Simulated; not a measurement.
# AlH₆NO₃: one molecule under many settings, part 2 of 2

Gaussian basis; the settings change from run to run. The steps go on from the part before.

**9. B3LYP/def2-mTZVP**

File in.yaml:

```yaml
crystal:
  periodic: [false, false, false]
  atoms:
    - {symbol: N, position_ang: [-1.232539, 0.534149, 0.623836]}
    - {symbol: Al, position_ang: [0.444782, -0.195961, -0.218857]}
    - {symbol: O, position_ang: [1.544884, 0.060492, 1.082080]}
    - {symbol: O, position_ang: [0.560482, 0.859645, -1.575397]}
    - {symbol: O, position_ang: [-0.072353, -1.812556, -0.513806]}
    - {symbol: H, position_ang: [-1.012514, 0.973773, 1.511190]}
    - {symbol: H, position_ang: [-1.895227, -0.217039, 0.783972]}
    - {symbol: H, position_ang: [-1.656917, 1.222611, 0.011519]}
    - {symbol: H, position_ang: [2.055755, -0.664271, 1.435742]}
    - {symbol: H, position_ang: [1.353508, 1.368394, -1.728740]}
    - {symbol: H, position_ang: [-0.024459, -2.186138, -1.390941]}
basis:
  gaussian: {orbitals: def2-mTZVP}
hamiltonian: {xc: {name: B3LYP}}
output: {forces: true}
```

The run is started by

```console
dft run in.yaml --threads 4 --pin off --events-out ev --progress --plain --max-ram 10444MiB
```

Standard output, cut to the lines that bear on the results:

```text
Functional definition: B3LYP
  name "B3LYP"
  cite "Stephens, Devlin, Chabalowski & Frisch, J. Phys. Chem. 98, 11623 (1994) doi:10.1021/j100096a001"
  cite "Becke, Phys. Rev. A 38, 3098 (1988) doi:10.1103/PhysRevA.38.3098"
  cite "Lee, Yang & Parr, Phys. Rev. B 37, 785 (1988) doi:10.1103/PhysRevB.37.785"
  cite "Vosko, Wilk & Nusair, Can. J. Phys. 58, 1200 (1980) doi:10.1139/p80-159"
[...]
1106 factors; their error is unknown
[...]
mean field -14335.45348734 eV, -526.8181987405 hartree, gradient 4.5e-5 eV, S^2 0.000000; 0 other end points of the search recorded, 0 dependent functions left out
[...]
reference -14335.45376248 eV, -526.8182088515 hartree; 25, 25 occupied and 106, 106 virtual orbitals, 1106 factors
Total energy: -14335.45376248 eV, -526.8182088515 hartree
Atom 0 at    -1.232539     0.534149     0.623836 Å, force     0.121048    -0.052994    -0.061596 eV/Å
Atom 1 at     0.444782    -0.195961    -0.218857 Å, force    -0.034079     0.016335     0.020614 eV/Å
Atom 2 at     1.544884     0.060492     1.082080 Å, force    -0.028649     0.260813     0.042368 eV/Å
Atom 3 at     0.560482     0.859645    -1.575397 Å, force    -0.241278    -0.036368    -0.115465 eV/Å
Atom 4 at    -0.072353    -1.812556    -0.513806 Å, force    -0.077431    -0.078286     0.246595 eV/Å
Atom 5 at    -1.012514     0.973773     1.511190 Å, force    -0.026517     0.075556     0.120359 eV/Å
Atom 6 at    -1.895227    -0.217039     0.783972 Å, force    -0.123154    -0.060330     0.048222 eV/Å
Atom 7 at    -1.656917     1.222611     0.011519 Å, force    -0.103384     0.095711    -0.043381 eV/Å
Atom 8 at     2.055755    -0.664271     1.435742 Å, force     0.218403    -0.250042     0.163788 eV/Å
Atom 9 at     1.353508     1.368394    -1.728740 Å, force     0.290223     0.212838    -0.097551 eV/Å
Atom 10 at    -0.024459    -2.186138    -1.390941 Å, force     0.004817    -0.183232    -0.323955 eV/Å
Dipole moment:    -0.573536     0.249260     0.288291 e Å
```

Run time: 1.4 s. Hardware: 4 threads of Arm Neoverse V2, shared host; peak memory 0.3 GiB.

Largest force 0.373 eV/Å, dipole 3.31 D.

**10. HSE06/def2-SVPD**

Options: charge -1, multiplicity 2, atoms shaken by 0.15 Å, a grid of angular degree 11, high accuracy.

File in.yaml:

```yaml
crystal:
  periodic: [false, false, false]
  atoms:
    - {symbol: N, position_ang: [-1.238563, 0.668076, 0.515236]}
    - {symbol: Al, position_ang: [0.424060, -0.174134, -0.279335]}
    - {symbol: O, position_ang: [1.717940, 0.196771, 1.043976]}
    - {symbol: O, position_ang: [0.278171, 0.661191, -1.371017]}
    - {symbol: O, position_ang: [-0.092101, -1.860734, -0.578137]}
    - {symbol: H, position_ang: [-1.317330, 1.313450, 1.784965]}
    - {symbol: H, position_ang: [-1.954457, -0.237871, 0.523198]}
    - {symbol: H, position_ang: [-1.442161, 1.278712, -0.110829]}
    - {symbol: H, position_ang: [2.309322, -0.558730, 1.381751]}
    - {symbol: H, position_ang: [1.153291, 1.480556, -1.636955]}
    - {symbol: H, position_ang: [-0.166752, -2.187160, -1.568782]}
basis:
  gaussian: {orbitals: def2-SVPD, final_grid: {core_spheres: 5, valence_spheres: 4, degree: 11}}
total_charge: -1
magnetization: {spin_polarized: true, initial_magnetization: 1}
hamiltonian: {xc: {name: HSE06}}
accuracy: high
output: {forces: true}
```

The command is unchanged.

Standard output:

```text
Functional definition: HSE06
  name "HSE06"
  cite "Heyd, Scuseria & Ernzerhof, J. Chem. Phys. 118, 8207 (2003) doi:10.1063/1.1564060"
  cite "Krukau, Vydrov, Izmaylov & Scuseria, J. Chem. Phys. 125, 224106 (2006) doi:10.1063/1.2404663"
  cite "Heyd & Scuseria, J. Chem. Phys. 120, 7274 (2004) doi:10.1063/1.1668634"
  cite "Ernzerhof & Perdew, J. Chem. Phys. 109, 3313 (1998) doi:10.1063/1.476928"
  cite "Perdew, Burke & Ernzerhof, Phys. Rev. Lett. 77, 3865 (1996) doi:10.1103/PhysRevLett.77.3865"
  parent pbe
  parameter a = 0.25
  parameter omega = 0.11/bohr
  # The whole range is PBE's own exchange, as in plane waves. The composition of these papers is wPBEh.
  exchange = pbe_x - a*pbe_x_sr(omega) + a*exact_x_sr(omega)
  correlation = pbe_c
3259 factors; integrals over basis functions are off by at most 3.7e-9 eV
161 factors; integrals over basis functions are off by at most 1.4e-9 eV
mean field evaluation 1: about -14295.7303 eV, gradient 5.1e1 eV
mean field evaluation 2: about -14259.6145 eV, gradient 1.1e2 eV
mean field evaluation 4: about -14305.0808 eV, gradient 5.6e0 eV
mean field evaluation 8: about -14305.3464 eV, gradient 8.3e-1 eV
mean field evaluation 16: about -14305.3512 eV, gradient 3.0e-3 eV
mean field evaluation 32: about -14305.3512 eV, gradient 7.1e-8 eV
mean field -14305.35115453 eV, -525.7119584135 hartree, gradient 8.0e-8 eV, S^2 0.753413; 1 other end points of the search recorded, 0 dependent functions left out
the calculation of the forces begins
reference -14305.35115964 eV, -525.7119586013 hartree; 26, 25 occupied and 135, 136 virtual orbitals, 3259 factors
Total energy: -14305.35115964 eV, -525.7119586013 hartree
Atom 0 at    -1.238563     0.668076     0.515236 Å, force    -0.223509    -8.024740     9.117823 eV/Å
Atom 1 at     0.424060    -0.174134    -0.279335 Å, force     2.175233   -12.780140    18.977335 eV/Å
Atom 2 at     1.717940     0.196771     1.043976 Å, force     0.466588    -2.464775    -0.461051 eV/Å
Atom 3 at     0.278171     0.661191    -1.371017 Å, force     2.771646    17.242039   -19.755727 eV/Å
Atom 4 at    -0.092101    -1.860734    -0.578137 Å, force     0.008593    -1.221339    -2.811269 eV/Å
Atom 5 at    -1.317330     1.313450     1.784965 Å, force     0.058070    -1.302019    -2.608739 eV/Å
Atom 6 at    -1.954457    -0.237871     0.523198 Å, force     1.993994     3.342937    -0.242152 eV/Å
Atom 7 at    -1.442161     1.278712    -0.110829 Å, force    -2.335434     5.431936    -5.516469 eV/Å
Atom 8 at     2.309322    -0.558730     1.381751 Å, force    -1.534925     1.852288    -0.957227 eV/Å
Atom 9 at     1.153291     1.480556    -1.636955 Å, force    -3.696537    -3.391346     0.854679 eV/Å
Atom 10 at    -0.166752    -2.187160    -1.568782 Å, force     0.316281     1.315158     3.402796 eV/Å
Dipole moment:     0.005982    -0.278318    -0.471426 e Å
```

Run time: 7.5 s. Hardware: 4 threads of Arm Neoverse V2, shared host; peak memory 1 GiB.

Largest force 26.368 eV/Å, ⟨S²⟩ 0.753.

**11. All runs side by side**

| level | charge | multiplicity | geometry | functions | energy (eV) | time |
| --- | --- | --- | --- | --- | --- | --- |
| wB97X-V/cc-pVTZ | 0 | 1 | scaled, point charge | 238 | -14329.526 | 5.5 s |
| wB97X-V/6-31++G** | 0 | 1 | relaxed | 135 | -14328.157 | 4.4 s |
| r2SCAN0/def2-mTZVP | 0 | 1 | relaxed | 131 | -14328.925 | 1.9 s |
| revPBE/def2-SVPD | 0 | 1 | shaken | 161 | -14315.123 | 1.4 s |
| BHLYP/def2-mTZVP | 0 | 1 | shaken | 131 | -14330.214 | 1.6 s |
| wB97X/x2c-TZVPPall | 0 | 1 | relaxed | 250 | -14350.870 | 27 s |
| RPBE/cc-pVTZ | 0 | 1 | shaken | 238 | -14333.345 | 1.4 s |
| B3LYP/def2-mTZVP | 0 | 1 | relaxed | 131 | -14335.454 | 1.4 s |
| HSE06/def2-SVPD | -1 | 2 | shaken | 161 | -14305.351 | 7.5 s |

**12. Outcome**

What follows sums up all 2 parts.

| quantity | value |
| --- | --- |
| runs | 9 |
| quickest | B3LYP/def2-mTZVP, 1.4 s |
| slowest | wB97X/x2c-TZVPPall, 27 s |
| spread of total energies, same state and geometry | 22.7 eV |
| dipole, same state and geometry | 3.17 to 3.33 D |

In words: wB97X/x2c-TZVPPall took 19 times as long as B3LYP/def2-mTZVP. The jobs differ in tasks and options as well as level. The totals spread over 23 eV; they can't be compared across methods or bases. Some of these runs are scalar-relativistic and others not, which shifts the totals of all-electron atoms past neon by eV; core potentials, where a basis has them, take the core out of the total altogether. At the PBE0-D4/def2-TZVP geometry and in the same state, runs without warnings or point charges leave forces up to 0.39 eV/Å (wB97X-V/6-31++G**), against 24.1 eV/Å where the atoms were moved. At that geometry and state the dipole changes by 5 % between the lowest and highest value.
